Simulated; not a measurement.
# Ba2ZrWO6: densities and their differences

For Ba2ZrWO6 at its listed geometry, this session asks how the density differs from that of free atoms, which states sit where, how compression changes the bonding charge, how charge passes between sublattices and where a hole goes.

Method: DFT r2SCAN, scalar-relativistic, plane waves, PAW.

## 1. Starting point

The structure is cubic, space group Fm-3m (No. 225). The conventional cell has a = 8.411 Å, b = 8.411 Å, c = 8.411 Å, α = 90.00°, β = 90.00°, γ = 90.00°. Ba (site symmetry -43m) is surrounded by 12 O at 2.97 Å. Around Zr (site symmetry m-3m) lie 6 O at 2.12 Å. W (site symmetry m-3m) has 6 O at 2.08 Å as nearest neighbours. Around O (site symmetry 4mm) lie 1 W at 2.08 Å and 1 Zr at 2.12 Å and 4 Ba at 2.97 Å.

Coordinates:

```
CELL_PARAMETERS angstrom
0.00000 4.20529 4.20529
4.20529 0.00000 4.20529
4.20529 4.20529 0.00000
ATOMIC_POSITIONS crystal
Ba 0.75000 0.75000 0.75000
Ba 0.25000 0.25000 0.25000
Zr 0.00000 0.00000 0.00000
W 0.50000 0.50000 0.50000
O 0.74742 0.74742 0.25258
O 0.25258 0.74742 0.25258
O 0.74742 0.25258 0.25258
O 0.25258 0.25258 0.74742
O 0.74742 0.25258 0.74742
O 0.25258 0.74742 0.74742
```

The structure comes from the Materials Project (structure only).

## 2. Ground state at the listed geometry

The input, input.yaml:

```yaml
crystal:
  lattice:
    - [0.0, 4.20529, 4.20529]
    - [4.20529, 0.0, 4.20529]
    - [4.20529, 4.20529, 0.0]
  atoms:
    - { symbol: Ba, position: [0.75, 0.75, 0.75] }
    - { symbol: Ba, position: [0.25, 0.25, 0.25] }
    - { symbol: Zr, position: [0.0, 0.0, 0.0] }
    - { symbol: W, position: [0.5, 0.5, 0.5], spin: 1.0 }
    - { symbol: O, position: [0.747417, 0.747417, 0.252583] }
    - { symbol: O, position: [0.252583, 0.747417, 0.252583] }
    - { symbol: O, position: [0.747417, 0.252583, 0.252583] }
    - { symbol: O, position: [0.252583, 0.252583, 0.747417] }
    - { symbol: O, position: [0.747417, 0.252583, 0.747417] }
    - { symbol: O, position: [0.252583, 0.747417, 0.747417] }
magnetization:
  spin_polarized: true
basis:
  ecutwfc: 500
  fft_grid_basis: typed
kpoints:
  mp_grid: { grid: [6, 6, 6] }
hamiltonian:
  xc: r2scan
  pseudopotentials: { kind: paw }
scf:
  occupations: { method: gaussian, width: 0.05 }
output:
  forces: true
  stress: true
  eigenvalues: true
  bader: true
  write_density: true
  volumetric_format: npy
  populations: true
  elf: true
```

The run is started by

```bash
$ dft run input.yaml --threads 2 --pin off --max-ram 4096MiB --backend cpu --events-out ev --progress --plain --runs-dir out
```

Log (excerpt; [...] marks lines left out):

```text
Warning: RAYON_NUM_THREADS=2 ignored (pool sized by the plan → 2); use --threads N
[...]
Pseudopotentials: kind: paw
Pseudopotential: Ba, paw, valence charge 10, recommended cutoff 500 eV (meta_gga), Ba.paw
Pseudopotential: Zr, paw, valence charge 12, recommended cutoff 500 eV (meta_gga), Zr.paw
Pseudopotential: W, paw, valence charge 14, recommended cutoff 500 eV (meta_gga), W.paw
Pseudopotential: O, paw, valence charge 6, recommended cutoff 500 eV (meta_gga), O.paw
Functional definition: r2SCAN
[...]
Crystal: 10 atoms, lattice volume = 148.737 Å³
Basis set: ecut = 500 eV, 3767 PW (Γ), exchange–correlation on 180×180×180 points (64 copies of the dense FFT grid, shifted against one another)
[...]
     3      W     12.5614     1.6259
     4      O      6.9162     0.0102
     5      O      6.9162     0.0102
     6      O      6.9162     0.0102
     7      O      6.9162     0.0102
     8      O      6.9162     0.0102
     9      O      6.9162     0.0102
  spilling = 0.009104 (of n_electrons = 82.000000)
--- Bader charges: 10 sites ---
  site symbol  charge [e]  shift [e]    m [muB]
     0     Ba      1.5836     0.0000     0.0247
     1     Ba      1.5835     0.0000     0.0247
     2     Zr      2.5676     0.0005     0.1555
     3      W      2.4257     0.0002     1.4731
     4      O     -1.3601     0.0001     0.0536
     5      O     -1.3601     0.0001     0.0536
     6      O     -1.3601     0.0001     0.0536
     7      O     -1.3601     0.0001     0.0536
     8      O     -1.3601     0.0001     0.0536
     9      O     -1.3601     0.0001     0.0536
  estimated error of the sums over rays = 3.8e-4 e
```

It took 2.1 min on 2 threads of Arm Neoverse N1, shared host; peak memory 1 GiB.

## 3. The fields of the base run

Axes a, b and c in the maps are those of this run's conventional cell (a, b, c = 8.411, 8.411, 8.411 Å).

Density in a lattice plane of the grid's cell (edges 8.41 and 8.41 Å, at 0.000 of the third edge), which holds Zr and W and O.

Ten even steps from ' ' (0.03 e/Å³) to '@' (7.42 e/Å³):
```
++==..  ..--++--..  ::++**++::  ..--++--..  ..==
....                  ......                  ..
..                      ..                      
++--                ..--++--..                --
@@**..              ..**@@**..              ..**
++--..                --++--                ..--
..                      ..                      
....                  ......                  ..
**++::  ..--++--..  ..==++==..  ..--++--..  ::++
==##--  ::##@@**..  ::++--++::  ..**@@##::  --##
**++::  ..--++--..  ..==++==..  ..--++--..  ::++
....                  ......                  ..
..                      ..                      
++--..                --++--                ..--
@@**..              ..**@@**..              ..**
++--                ..--++--..                --
..                      ..                      
....                  ......                  ..
++==..  ..--++--..  ::++**++::  ..--++--..  ..==
--++::  ..**@@##::  --##==##--  ::##@@**..  ::++
```
Columns run along the first of these edges and rows up along the second, over one cell in 24 and 20 even steps from the bottom left corner. Atoms in the plane (fractional): Zr at (0.00, 0.00), Zr at (0.50, 0.50), W at (0.00, 0.50), W at (0.50, 0.00), O at (0.00, 0.75), O at (0.50, 0.25), O at (0.25, 0.00), O at (0.75, 0.50), O at (0.00, 0.25), O at (0.50, 0.75), O at (0.25, 0.50), O at (0.75, 0.00).

ELF in the same plane.

Values, 12 rows by 12 columns:
```
0.76 0.32 0.52 0.81 0.53 0.28 0.54 0.27 0.52 0.81 0.52 0.32
0.70 0.52 0.06 0.13 0.05 0.53 0.77 0.52 0.05 0.13 0.06 0.52
0.28 0.81 0.13 0.01 0.13 0.81 0.28 0.81 0.13 0.01 0.13 0.81
0.77 0.53 0.05 0.13 0.06 0.52 0.70 0.52 0.06 0.13 0.05 0.52
0.54 0.28 0.53 0.81 0.52 0.32 0.76 0.32 0.52 0.81 0.52 0.27
0.00 0.54 0.77 0.28 0.70 0.76 0.00 0.76 0.70 0.28 0.77 0.54
0.54 0.27 0.52 0.81 0.52 0.32 0.76 0.32 0.52 0.81 0.53 0.28
0.77 0.52 0.05 0.13 0.06 0.52 0.70 0.52 0.06 0.13 0.05 0.53
0.28 0.81 0.13 0.01 0.13 0.81 0.28 0.81 0.13 0.01 0.13 0.81
0.70 0.52 0.06 0.13 0.05 0.52 0.77 0.53 0.05 0.13 0.06 0.52
0.76 0.32 0.52 0.81 0.52 0.27 0.54 0.28 0.53 0.81 0.52 0.32
0.00 0.76 0.70 0.28 0.77 0.54 0.00 0.54 0.77 0.28 0.70 0.76
```
Columns run along the first of these edges and rows up along the second, over one cell in 12 and 12 even steps from the bottom left corner. Atoms in the plane (fractional): Zr at (0.00, 0.00), Zr at (0.50, 0.50), W at (0.00, 0.50), W at (0.50, 0.00), O at (0.00, 0.75), O at (0.50, 0.25), O at (0.25, 0.00), O at (0.75, 0.50), O at (0.00, 0.25), O at (0.50, 0.75), O at (0.25, 0.50), O at (0.75, 0.00).

Both are smooth fields of the valence electrons: close to the nuclei they are not physical.

Spin density (up less down) in a lattice plane of the grid's cell (edges 8.41 and 8.41 Å, at 0.000 of the third edge), which holds Zr and W and O.

Ten even steps from '0' (-0.04 e/Å³) to '9' (0.34 e/Å³):
```
111111101269396210111111
011111101244044210111111
011111000111011100011111
011110000000000000001111
111000000011111000000011
000000001111011110000000
011100011111011111000111
044210111111011111101244
396210111111111111101269
641000100001110000100014
396210111111111111101269
044210111111011111101244
011100011111011111000111
000000001111011110000000
111000000011111000000011
011110000000000000001111
011111000111011100011111
011111101244044210111111
111111101269396210111111
110000100014641000100001
```
Columns run along the first of these edges and rows up along the second, over one cell in 24 and 20 even steps from the bottom left corner. Atoms in the plane (fractional): Zr at (0.00, 0.00), Zr at (0.50, 0.50), W at (0.00, 0.50), W at (0.50, 0.00), O at (0.00, 0.75), O at (0.50, 0.25), O at (0.25, 0.00), O at (0.75, 0.50), O at (0.00, 0.25), O at (0.50, 0.75), O at (0.25, 0.50), O at (0.75, 0.00).

The highest ELF values outside the cores: 0.83 in the shell around O, 0.6 Å from O.

The reference for the deformation density is the superposition of neutral spherical atoms (taken from a run stopped after its first cycle, not shown).

Deformation density: the crystal less neutral atoms. These are valence pseudo-densities (PAW): inside the atomic spheres they are not the true ones.

Deformation density in a lattice plane of the grid's cell (edges 5.95 and 5.95 Å, at 0.250 of the third edge), which holds Ba and O.

Ten even steps from ' ' (-102.42 × 10⁻³ e/Å³) to '@' (202.74 × 10⁻³ e/Å³):
```
..::--======----::::::::----========--::..    ..
..--++******++==--::::::----++******++==::..  ..
..--**%%@@%%##**==--::::::--++**%%@@@@%%++--....
..--**@@@@##******++--::::--++####**##@@%%++--..
::::==##@@**  ..####==::::::==####..  **@@##==::
::::--++##%%**--**%%**--....--++%%**--++%%%%++--
::::::--++**######%%**--::....--++##########++==
--::::::--==++******++--::......::==++****++++==
--::::::::----======--::..........::----======--
------------------::::::::..::::::..::::::::----
----------------::::::::::::--====----::::::::::
::----------------::::::::--++**####++==--::::::
::----::::::::------::::--==++##%%####**==--::::
------::::::::::::----::----++##**----****++----
--------::::::::::----------==**##==  ==##**==--
--------::::::::::::----------++##%%####@@##++==
--::::------::::::::------::::--++##@@@@@@%%**==
::::::::------------------::::::--==++####**++--
::::::::::----------------::::::::::----====----
::::::----------::::::----------::::::..........
```
Columns run along the first of these edges and rows up along the second, over one cell in 24 and 20 even steps from the bottom left corner. Atoms in the plane (fractional): Ba at (0.25, 0.25), O at (0.75, 0.25), O at (0.25, 0.75), O at (0.75, 0.75).

> Describe the bonding charge.

- O–Zr (2.12 Å): Δρ is +0.03 e/Å³ at the midpoint, with little build-up between the atoms.
- Ba–O (2.97 Å): Δρ is −0.01 e/Å³ at the midpoint, with little build-up between the atoms.
- The rearranged charge, half the integral of |Δρ|, is about 0.29 e an atom.
- Bader charges: Ba +1.58, Zr +2.57, W +2.43 and O −1.36 e.

[end of part 1 of 3]
